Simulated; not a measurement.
# Hg⁴⁺ in [Xe] 4f14 5d8: an all-electron calculation

Aim: the levels, the sizes of the orbitals and the parts of the energy of the mercury ion Hg4+.

Program: a radial shooting solver on a logarithmic mesh, Libxc functionals. Level of theory: Dirac Kohn-Sham, PBE, spin-unpolarised, spherical densities, finite nucleus; open shells fill j = l - 1/2 first. These are calculated values, not measurements, unless marked.

## 1. Starting point

- element: mercury (Z = 80)
- charge: +4
- electrons: 76
- configuration: [Xe] 4f14 5d8
- nuclear rms radius: 5.4648 fm

## 2. The calculation

Settings of this run:

```text
Z 80
configuration [Xe] 4f14 5d8
relativity Dirac
functional pbe,pbe
spin unpolarised
j_filling energy
nucleus finite rms 5.4648 fm
c 137.035999084
```

Started as:

```sh
$ python run_ks.py task.json out
```

This one command runs every case of the session in turn.

Q: Predict the outcome of this run.

**Answer**, as computed:

| quantity | value |
| --- | --- |
| total energy | -19653.2013 hartree |
| exchange-correlation share of it | 1.89 % |
| −T/E | 1.1528 |
| highest occupied level | 5d5/2, -56.171 eV |
| most extended occupied level | 5d5/2, <r> = 1.36 bohr |
| radius at density 0.001 e/bohr³ | 3.08 bohr |
| maxima of the radial density | 4 |
| ionisation energy, NIST | 61.2 (exp.) eV |

5 principal shells are occupied and 4 maxima appear in the radial density; where shells overlap, one shows as a shoulder or not at all. Relativity lifts −T/E to 1.153. The top level binds by 56.171 eV, 92 % of the NIST ionisation energy of 61.2 eV. Spin polarisation and multiplet splitting are left out.

**Sources of the measured values.**

NIST reports: ionisation energy of Hg⁴⁺ 61.2 ± 0.2 eV.

Cost: the run behind this took 0.17 s of wall time on one thread (processor not recorded).
